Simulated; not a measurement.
# TaHO (triplet): PBE, r2SCAN, PBE0, B3LYP, r2SCANh over vertical spin and charge gaps and displaced geometries, def2-SVP

Aim: run TaHO (triplet) with these functionals over vertical spin and charge gaps and displaced geometries, and hold them against the top wave-function level at the same points.

Program: an electronic-structure code, Gaussian basis. Level of theory: def2-SVP, all electrons in the functionals. These are calculated values, not measurements.

To be run: PBE, r2SCAN, PBE0, B3LYP, r2SCANh, at charge 0, triplet; charge 0, singlet; charge 0, quintet; charge 1, doublet; charge 1, quartet; displaced geometry v1; displaced geometry v2 (not every functional at every point).

19 further runs of the same task are left out: 1 for a known fault of the program, 8 that didn't finish, 10 set aside as unsound or not needed.

### 1 What is computed

The geometry is a PBE0/def2-TZVP stationary point (not a proven minimum). No spin-orbit coupling is included. Elements past krypton take def2 core potentials.

3 atoms, charge 0, spin multiplicity 3.

Atoms are counted from 1 here; the program's logs count them from 0.

Bond lengths: Ta1–O2 1.695 Å, Ta1–H3 1.777 Å. Angles: O2–Ta1–H3 103.7°.

No dispersion term is added. B3LYP takes the VWN-RPA correlation.

The geometry shown and the zero of energy belong to the point charge 0, triplet. The yardstick, UCCSD(T), and other wave-function levels (R restricted, U unrestricted, valence and pair active spaces) come from earlier runs.

### 2 PBE, charge 0, triplet

Contents of in.yaml:

```yaml
crystal:
  periodic: [false, false, false]
  atoms:
    - {symbol: Ta, position_ang: [0.000000, -0.016196, 0.134207]}
    - {symbol: O, position_ang: [0.000000, 0.077043, -1.558659]}
    - {symbol: H, position_ang: [0.000000, 1.684643, 0.648045]}
basis:
  gaussian: {orbitals: def2-SVP}
magnetization: {spin_polarized: true, initial_magnetization: 2}
hamiltonian: {xc: {name: PBE}}
output: {orbitals: {seedname: orbitals}}
```

The run is started by

```
dft run in.yaml --threads 1 --pin off --events-out ev --progress --plain --max-ram 2393MiB
```

The program printed (excerpt; [...] marks lines left out):

```text
Functional definition: PBE
  name "PBE"
  cite "Perdew, Burke & Ernzerhof, Phys. Rev. Lett. 77, 3865 (1996) doi:10.1103/PhysRevLett.77.3865"
  parent pbe
[...]
505 factors; their error is unknown
[...]
mean field -3610.70182396 eV, -132.6908446088 hartree, gradient 5.0e-5 eV, S^2 2.011176; 4 other end points of the search recorded, 0 dependent functions left out
reference -3610.70186593 eV, -132.6908461512 hartree; 12, 10 occupied and 39, 41 virtual orbitals, 505 factors
Total energy: -3610.70186593 eV, -132.6908461512 hartree
```

It took 9 s on 1 thread of AMD EPYC, shared host.

From the report: ⟨S²⟩ of the determinant 2.011 (pure triplet: 2.00).

### 3 PBE, charge 0, singlet

in.yaml, as its differences from that of step 2:

```diff
@@ -8,3 +8,3 @@
   gaussian: {orbitals: def2-SVP}
-magnetization: {spin_polarized: true, initial_magnetization: 2}
+magnetization: {spin_polarized: true, initial_magnetization: 0}
 hamiltonian: {xc: {name: PBE}}
```

Same command.

The program printed (excerpt; [...] marks lines left out):

```text
Functional definition: PBE
  name "PBE"
  cite "Perdew, Burke & Ernzerhof, Phys. Rev. Lett. 77, 3865 (1996) doi:10.1103/PhysRevLett.77.3865"
  parent pbe
[...]
505 factors; their error is unknown
[...]
mean field -3610.59070100 eV, -132.6867609154 hartree, gradient 2.8e-5 eV, S^2 0.809555; 11 other end points of the search recorded, 0 dependent functions left out
reference -3610.59074084 eV, -132.6867623795 hartree; 11, 11 occupied and 40, 40 virtual orbitals, 505 factors
Total energy: -3610.59074084 eV, -132.6867623795 hartree
```

Wall time 18 s (1 thread of AMD EPYC, shared host).

From the report: ⟨S²⟩ of the determinant 0.810 (pure singlet: 0.00). The determinant is far from a pure spin state, so its energy mixes those of several spin states (harmless only where they are near-degenerate, as at dissociation).

From charge 0, triplet: +2.6 kcal/mol.

### 4 PBE, charge 0, quintet

in.yaml, as its differences from that of step 3:

```diff
@@ -8,3 +8,3 @@
   gaussian: {orbitals: def2-SVP}
-magnetization: {spin_polarized: true, initial_magnetization: 0}
+magnetization: {spin_polarized: true, initial_magnetization: 4}
 hamiltonian: {xc: {name: PBE}}
```

Same command.

The program printed (excerpt; [...] marks lines left out):

```text
Functional definition: PBE
  name "PBE"
  cite "Perdew, Burke & Ernzerhof, Phys. Rev. Lett. 77, 3865 (1996) doi:10.1103/PhysRevLett.77.3865"
  parent pbe
[...]
505 factors; their error is unknown
[...]
mean field -3606.40500769 eV, -132.5329395237 hartree, gradient 2.5e-5 eV, S^2 6.008398; 14 other end points of the search recorded, 0 dependent functions left out
reference -3606.40505105 eV, -132.5329411168 hartree; 13, 9 occupied and 38, 42 virtual orbitals, 505 factors
Total energy: -3606.40505105 eV, -132.5329411168 hartree
```

Run time: 19 s. Hardware: 1 thread of AMD EPYC, shared host.

From the report: ⟨S²⟩ of the determinant 6.008 (pure quintet: 6.00).

From charge 0, triplet: +99.1 kcal/mol.

### 5 PBE, charge 1, doublet

in.yaml, as its differences from that of step 4:

```diff
@@ -8,3 +8,4 @@
   gaussian: {orbitals: def2-SVP}
-magnetization: {spin_polarized: true, initial_magnetization: 4}
+total_charge: 1
+magnetization: {spin_polarized: true, initial_magnetization: 1}
 hamiltonian: {xc: {name: PBE}}
```

Same command.

The program printed (excerpt; [...] marks lines left out):

```text
Functional definition: PBE
  name "PBE"
  cite "Perdew, Burke & Ernzerhof, Phys. Rev. Lett. 77, 3865 (1996) doi:10.1103/PhysRevLett.77.3865"
  parent pbe
[...]
505 factors; their error is unknown
[...]
mean field -3602.96778622 eV, -132.4066239645 hartree, gradient 1.0e-5 eV, S^2 0.755197; 4 other end points of the search recorded, 0 dependent functions left out
reference -3602.96783352 eV, -132.4066257025 hartree; 11, 10 occupied and 40, 41 virtual orbitals, 505 factors
Total energy: -3602.96783352 eV, -132.4066257025 hartree
```

It took 7.5 s on 1 thread of AMD EPYC, shared host.

From the report: ⟨S²⟩ of the determinant 0.755 (pure doublet: 0.75).

From charge 0, triplet: +178.4 kcal/mol.

### 6 PBE, charge 1, quartet

in.yaml, as its differences from that of step 5:

```diff
@@ -9,3 +9,3 @@
 total_charge: 1
-magnetization: {spin_polarized: true, initial_magnetization: 1}
+magnetization: {spin_polarized: true, initial_magnetization: 3}
 hamiltonian: {xc: {name: PBE}}
```

The command is unchanged.

The program printed (excerpt; [...] marks lines left out):

```text
Functional definition: PBE
  name "PBE"
  cite "Perdew, Burke & Ernzerhof, Phys. Rev. Lett. 77, 3865 (1996) doi:10.1103/PhysRevLett.77.3865"
  parent pbe
[...]
505 factors; their error is unknown
[...]
mean field -3599.81325343 eV, -132.2906970223 hartree, gradient 3.2e-5 eV, S^2 3.764097; 8 other end points of the search recorded, 0 dependent functions left out
reference -3599.81330049 eV, -132.2906987520 hartree; 12, 9 occupied and 39, 42 virtual orbitals, 505 factors
Total energy: -3599.81330049 eV, -132.2906987520 hartree
```

It took 12 s on 1 thread of AMD EPYC, shared host.

From the report: ⟨S²⟩ of the determinant 3.764 (pure quartet: 3.75).

From charge 0, triplet: +251.1 kcal/mol.

### 7 PBE, displaced geometry v1

Contents of in.yaml:

```yaml
crystal:
  periodic: [false, false, false]
  atoms:
    - {symbol: Ta, position_ang: [-0.000173, -0.015111, 0.135382]}
    - {symbol: O, position_ang: [-0.001006, 0.061985, -1.568637]}
    - {symbol: H, position_ang: [0.046958, 1.728895, 0.595454]}
basis:
  gaussian: {orbitals: def2-SVP}
magnetization: {spin_polarized: true, initial_magnetization: 2}
hamiltonian: {xc: {name: PBE}}
output: {orbitals: {seedname: orbitals}}
```

Launched as before.

The program printed (excerpt; [...] marks lines left out):

```text
Functional definition: PBE
  name "PBE"
  cite "Perdew, Burke & Ernzerhof, Phys. Rev. Lett. 77, 3865 (1996) doi:10.1103/PhysRevLett.77.3865"
  parent pbe
[...]
505 factors; their error is unknown
[...]
mean field -3610.71101468 eV, -132.6911823618 hartree, gradient 1.2e-5 eV, S^2 2.011781; 5 other end points of the search recorded, 0 dependent functions left out
reference -3610.71105665 eV, -132.6911839039 hartree; 12, 10 occupied and 39, 41 virtual orbitals, 505 factors
Total energy: -3610.71105665 eV, -132.6911839039 hartree
```

Wall time 7.5 s (1 thread of AMD EPYC, shared host).

From the report: ⟨S²⟩ of the determinant 2.012 (pure triplet: 2.00).

From charge 0, triplet: -0.2 kcal/mol.

### 8 PBE, displaced geometry v2

Contents of in.yaml:

```yaml
crystal:
  periodic: [false, false, false]
  atoms:
    - {symbol: Ta, position_ang: [0.013775, -0.016750, 0.133252]}
    - {symbol: O, position_ang: [-0.151099, 0.084862, -1.548020]}
    - {symbol: H, position_ang: [-0.074479, 1.660039, 0.650504]}
basis:
  gaussian: {orbitals: def2-SVP}
magnetization: {spin_polarized: true, initial_magnetization: 2}
hamiltonian: {xc: {name: PBE}}
output: {orbitals: {seedname: orbitals}}
```

The command is unchanged.

The program printed (excerpt; [...] marks lines left out):

```text
Functional definition: PBE
  name "PBE"
  cite "Perdew, Burke & Ernzerhof, Phys. Rev. Lett. 77, 3865 (1996) doi:10.1103/PhysRevLett.77.3865"
  parent pbe
[...]
505 factors; their error is unknown
[...]
mean field -3610.69586824 eV, -132.6906257401 hartree, gradient 5.0e-5 eV, S^2 2.010968; 4 other end points of the search recorded, 0 dependent functions left out
reference -3610.69591021 eV, -132.6906272828 hartree; 12, 10 occupied and 39, 41 virtual orbitals, 505 factors
Total energy: -3610.69591021 eV, -132.6906272828 hartree
```

It took 6.5 s on 1 thread of AMD EPYC, shared host.

From the report: ⟨S²⟩ of the determinant 2.011 (pure triplet: 2.00).

From charge 0, triplet: +0.1 kcal/mol.

### 9 r2SCAN, charge 0, triplet

Contents of in.yaml:

```yaml
crystal:
  periodic: [false, false, false]
  atoms:
    - {symbol: Ta, position_ang: [0.000000, -0.016196, 0.134207]}
    - {symbol: O, position_ang: [0.000000, 0.077043, -1.558659]}
    - {symbol: H, position_ang: [0.000000, 1.684643, 0.648045]}
basis:
  gaussian: {orbitals: def2-SVP}
magnetization: {spin_polarized: true, initial_magnetization: 2}
hamiltonian: {xc: {name: r2SCAN}}
output: {forces: true}
```

Launched as before.

The program printed:

```text
Functional definition: r2SCAN
  name "r2SCAN"
  cite "Furness, Kaplan, Ning, Perdew & Sun, J. Phys. Chem. Lett. 11, 8208 (2020) doi:10.1021/acs.jpclett.0c02405"
  cite "Furness, Kaplan, Ning, Perdew & Sun, J. Phys. Chem. Lett. 11, 9248 (2020) doi:10.1021/acs.jpclett.0c03077"
  parent r2scan
  parameter k0 = 0.174
  parameter k1 = 0.065
  parameter a1 = 4.9479
  exchange = r2scan_x(k0 = k0, k1 = k1, a1 = a1)
  correlation = r2scan_c
505 factors; their error is unknown
mean field evaluation 1: about -3603.4512 eV, gradient 4.5e1 eV
mean field evaluation 2: about -3432.8968 eV, gradient 1.6e2 eV
mean field evaluation 4: about -3611.2606 eV, gradient 7.8e0 eV
mean field evaluation 8: about -3611.6017 eV, gradient 9.9e-2 eV
mean field evaluation 16: about -3611.5740 eV, gradient 4.3e-5 eV
mean field evaluation 32: about -3611.5740 eV, gradient 4.3e-5 eV
mean field -3611.57398462 eV, -132.7228959219 hartree, gradient 4.3e-5 eV, S^2 2.016413; 3 other end points of the search recorded, 0 dependent functions left out
the calculation of the forces begins
reference -3611.57400791 eV, -132.7228967781 hartree; 12, 10 occupied and 39, 41 virtual orbitals, 505 factors
Total energy: -3611.57400791 eV, -132.7228967781 hartree
Atom 0 at     0.000000    -0.016196     0.134207 Å, force     0.000000    -0.112456     0.861632 eV/Å
Atom 1 at     0.000000     0.077043    -1.558659 Å, force    -0.000000     0.098488    -0.812360 eV/Å
Atom 2 at     0.000000     1.684643     0.648045 Å, force    -0.000000     0.013969    -0.049272 eV/Å
Dipole moment:    -0.000000    -0.502083     0.727352 e Å
```

Run time: 15 s. Hardware: 1 thread of AMD EPYC, shared host.

From the report: ⟨S²⟩ of the determinant 2.016 (pure triplet: 2.00).

### 10 r2SCAN, charge 0, singlet

in.yaml, as its differences from that of step 9:

```diff
@@ -8,4 +8,3 @@
   gaussian: {orbitals: def2-SVP}
-magnetization: {spin_polarized: true, initial_magnetization: 2}
+magnetization: {spin_polarized: true, initial_magnetization: 0}
 hamiltonian: {xc: {name: r2SCAN}}
-output: {forces: true}
```

The command is unchanged.

The program printed (excerpt; [...] marks lines left out):

```text
Functional definition: r2SCAN
  name "r2SCAN"
  cite "Furness, Kaplan, Ning, Perdew & Sun, J. Phys. Chem. Lett. 11, 8208 (2020) doi:10.1021/acs.jpclett.0c02405"
  cite "Furness, Kaplan, Ning, Perdew & Sun, J. Phys. Chem. Lett. 11, 9248 (2020) doi:10.1021/acs.jpclett.0c03077"
  parent r2scan
[...]
505 factors; their error is unknown
[...]
mean field -3611.45500421 eV, -132.7185234726 hartree, gradient 2.0e-5 eV, S^2 0.898978; 11 other end points of the search recorded, 0 dependent functions left out
reference -3611.45502608 eV, -132.7185242764 hartree; 11, 11 occupied and 40, 40 virtual orbitals, 505 factors
Total energy: -3611.45502608 eV, -132.7185242764 hartree
```

It took 50 s on 1 thread of AMD EPYC, shared host.

From the report: ⟨S²⟩ of the determinant 0.899 (pure singlet: 0.00). The determinant is far from a pure spin state, so its energy mixes those of several spin states (harmless only where they are near-degenerate, as at dissociation).

From charge 0, triplet: +2.7 kcal/mol.

### 11 r2SCAN, charge 0, quintet

in.yaml, as its differences from that of step 10:

```diff
@@ -8,3 +8,4 @@
   gaussian: {orbitals: def2-SVP}
-magnetization: {spin_polarized: true, initial_magnetization: 0}
+magnetization: {spin_polarized: true, initial_magnetization: 4}
 hamiltonian: {xc: {name: r2SCAN}}
+output: {forces: true}
```

Launched as before.

The program printed:

```text
Functional definition: r2SCAN
  name "r2SCAN"
  cite "Furness, Kaplan, Ning, Perdew & Sun, J. Phys. Chem. Lett. 11, 8208 (2020) doi:10.1021/acs.jpclett.0c02405"
  cite "Furness, Kaplan, Ning, Perdew & Sun, J. Phys. Chem. Lett. 11, 9248 (2020) doi:10.1021/acs.jpclett.0c03077"
  parent r2scan
  parameter k0 = 0.174
  parameter k1 = 0.065
  parameter a1 = 4.9479
  exchange = r2scan_x(k0 = k0, k1 = k1, a1 = a1)
  correlation = r2scan_c
505 factors; their error is unknown
mean field evaluation 1: about -3598.7291 eV, gradient 4.5e1 eV
mean field evaluation 2: about -3426.5506 eV, gradient 1.5e2 eV
mean field evaluation 4: about -3606.4104 eV, gradient 1.3e1 eV
mean field evaluation 8: about -3607.4036 eV, gradient 5.4e-1 eV
mean field evaluation 16: about -3607.3802 eV, gradient 1.3e-3 eV
mean field evaluation 32: about -3606.1968 eV, gradient 1.8e-5 eV
mean field evaluation 64: about -3606.9419 eV, gradient 1.3e0 eV
mean field evaluation 96: about -3606.2793 eV, gradient 6.6e0 eV
mean field -3607.38019382 eV, -132.5687769529 hartree, gradient 3.4e-5 eV, S^2 6.013866; 11 other end points of the search recorded, 0 dependent functions left out
the calculation of the forces begins
reference -3607.38021893 eV, -132.5687778756 hartree; 13, 9 occupied and 38, 42 virtual orbitals, 505 factors
Total energy: -3607.38021893 eV, -132.5687778756 hartree
Atom 0 at     0.000000    -0.016196     0.134207 Å, force     0.000000    -1.472747     0.852791 eV/Å
Atom 1 at     0.000000     0.077043    -1.558659 Å, force    -0.000000    -0.690489    -2.320799 eV/Å
Atom 2 at     0.000000     1.684643     0.648045 Å, force     0.000000     2.163236     1.468008 eV/Å
Dipole moment:    -0.000000     0.454332     0.736954 e Å
```

Wall time 35 s (1 thread of AMD EPYC, shared host).

From the report: ⟨S²⟩ of the determinant 6.014 (pure quintet: 6.00).

From charge 0, triplet: +96.7 kcal/mol.

### 12 r2SCAN, charge 1, doublet

in.yaml, as its differences from that of step 11:

```diff
@@ -8,4 +8,4 @@
   gaussian: {orbitals: def2-SVP}
-magnetization: {spin_polarized: true, initial_magnetization: 4}
+total_charge: 1
+magnetization: {spin_polarized: true, initial_magnetization: 1}
 hamiltonian: {xc: {name: r2SCAN}}
-output: {forces: true}
```

The command is unchanged.

The program printed (excerpt; [...] marks lines left out):

```text
Functional definition: r2SCAN
  name "r2SCAN"
  cite "Furness, Kaplan, Ning, Perdew & Sun, J. Phys. Chem. Lett. 11, 8208 (2020) doi:10.1021/acs.jpclett.0c02405"
  cite "Furness, Kaplan, Ning, Perdew & Sun, J. Phys. Chem. Lett. 11, 9248 (2020) doi:10.1021/acs.jpclett.0c03077"
  parent r2scan
[...]
505 factors; their error is unknown
[...]
mean field -3603.75791569 eV, -132.4356606866 hartree, gradient 3.6e-6 eV, S^2 0.759588; 4 other end points of the search recorded, 0 dependent functions left out
reference -3603.75793851 eV, -132.4356615253 hartree; 11, 10 occupied and 40, 41 virtual orbitals, 505 factors
Total energy: -3603.75793851 eV, -132.4356615253 hartree
```

Run time: 25 s. Hardware: 1 thread of AMD EPYC, shared host.

From the report: ⟨S²⟩ of the determinant 0.760 (pure doublet: 0.75).

From charge 0, triplet: +180.2 kcal/mol.

### 13 r2SCAN, charge 1, quartet

in.yaml, as its differences from that of step 12:

```diff
@@ -9,3 +9,4 @@
 total_charge: 1
-magnetization: {spin_polarized: true, initial_magnetization: 1}
+magnetization: {spin_polarized: true, initial_magnetization: 3}
 hamiltonian: {xc: {name: r2SCAN}}
+output: {forces: true}
```

Same command.

The program printed:

```text
Functional definition: r2SCAN
  name "r2SCAN"
  cite "Furness, Kaplan, Ning, Perdew & Sun, J. Phys. Chem. Lett. 11, 8208 (2020) doi:10.1021/acs.jpclett.0c02405"
  cite "Furness, Kaplan, Ning, Perdew & Sun, J. Phys. Chem. Lett. 11, 9248 (2020) doi:10.1021/acs.jpclett.0c03077"
  parent r2scan
  parameter k0 = 0.174
  parameter k1 = 0.065
  parameter a1 = 4.9479
  exchange = r2scan_x(k0 = k0, k1 = k1, a1 = a1)
  correlation = r2scan_c
505 factors; their error is unknown
mean field evaluation 1: about -3570.7352 eV, gradient 8.2e1 eV
mean field evaluation 2: about -3271.0392 eV, gradient 1.9e2 eV
mean field evaluation 4: about -3599.2107 eV, gradient 1.9e1 eV
mean field evaluation 8: about -3600.7798 eV, gradient 7.8e-2 eV
mean field evaluation 16: about -3600.7539 eV, gradient 3.5e-4 eV
mean field evaluation 32: about -3599.5954 eV, gradient 1.3e-2 eV
mean field evaluation 64: about -3600.6209 eV, gradient 4.6e0 eV
mean field -3600.75393480 eV, -132.3252664253 hartree, gradient 9.3e-6 eV, S^2 3.771682; 9 other end points of the search recorded, 0 dependent functions left out
the calculation of the forces begins
reference -3600.75395828 eV, -132.3252672879 hartree; 12, 9 occupied and 39, 42 virtual orbitals, 505 factors
Total energy: -3600.75395828 eV, -132.3252672879 hartree
Atom 0 at     0.000000    -0.016196     0.134207 Å, force     0.000000    -2.324162    -1.282793 eV/Å
Atom 1 at     0.000000     0.077043    -1.558659 Å, force    -0.000000    -0.024283     0.580989 eV/Å
Atom 2 at     0.000000     1.684643     0.648045 Å, force    -0.000000     2.348445     0.701804 eV/Å
Dipole moment:    -0.000000     0.134941     0.990516 e Å
```

Run time: 25 s. Hardware: 1 thread of AMD EPYC, shared host.

From the report: ⟨S²⟩ of the determinant 3.772 (pure quartet: 3.75).

From charge 0, triplet: +249.5 kcal/mol.

### 14 r2SCAN, displaced geometry v1

Contents of in.yaml:

```yaml
crystal:
  periodic: [false, false, false]
  atoms:
    - {symbol: Ta, position_ang: [-0.000173, -0.015111, 0.135382]}
    - {symbol: O, position_ang: [-0.001006, 0.061985, -1.568637]}
    - {symbol: H, position_ang: [0.046958, 1.728895, 0.595454]}
basis:
  gaussian: {orbitals: def2-SVP}
magnetization: {spin_polarized: true, initial_magnetization: 2}
hamiltonian: {xc: {name: r2SCAN}}
output: {forces: true}
```

Launched as before.

The program printed:

```text
Functional definition: r2SCAN
  name "r2SCAN"
  cite "Furness, Kaplan, Ning, Perdew & Sun, J. Phys. Chem. Lett. 11, 8208 (2020) doi:10.1021/acs.jpclett.0c02405"
  cite "Furness, Kaplan, Ning, Perdew & Sun, J. Phys. Chem. Lett. 11, 9248 (2020) doi:10.1021/acs.jpclett.0c03077"
  parent r2scan
  parameter k0 = 0.174
  parameter k1 = 0.065
  parameter a1 = 4.9479
  exchange = r2scan_x(k0 = k0, k1 = k1, a1 = a1)
  correlation = r2scan_c
505 factors; their error is unknown
mean field evaluation 1: about -3603.3431 eV, gradient 4.5e1 eV
mean field evaluation 2: about -3428.1600 eV, gradient 1.6e2 eV
mean field evaluation 4: about -3611.2577 eV, gradient 7.8e0 eV
mean field evaluation 8: about -3611.6027 eV, gradient 9.8e-2 eV
mean field evaluation 16: about -3611.5749 eV, gradient 4.5e-5 eV
mean field evaluation 32: about -3611.5749 eV, gradient 4.5e-5 eV
mean field -3611.57490150 eV, -132.7229296168 hartree, gradient 4.5e-5 eV, S^2 2.017429; 3 other end points of the search recorded, 0 dependent functions left out
the calculation of the forces begins
reference -3611.57492482 eV, -132.7229304738 hartree; 12, 10 occupied and 39, 41 virtual orbitals, 505 factors
Total energy: -3611.57492482 eV, -132.7229304738 hartree
Atom 0 at    -0.000173    -0.015111     0.135382 Å, force     0.009885     0.355712     0.254918 eV/Å
Atom 1 at    -0.001006     0.061985    -1.568637 Å, force    -0.000613    -0.011404    -0.183334 eV/Å
Atom 2 at     0.046958     1.728895     0.595454 Å, force    -0.009272    -0.344309    -0.071583 eV/Å
Dipole moment:    -0.012119    -0.503773     0.751005 e Å
```

Run time: 13 s. Hardware: 1 thread of AMD EPYC, shared host.

From the report: ⟨S²⟩ of the determinant 2.017 (pure triplet: 2.00).

From charge 0, triplet: 0.0 kcal/mol.

[end of part 1 of 3]
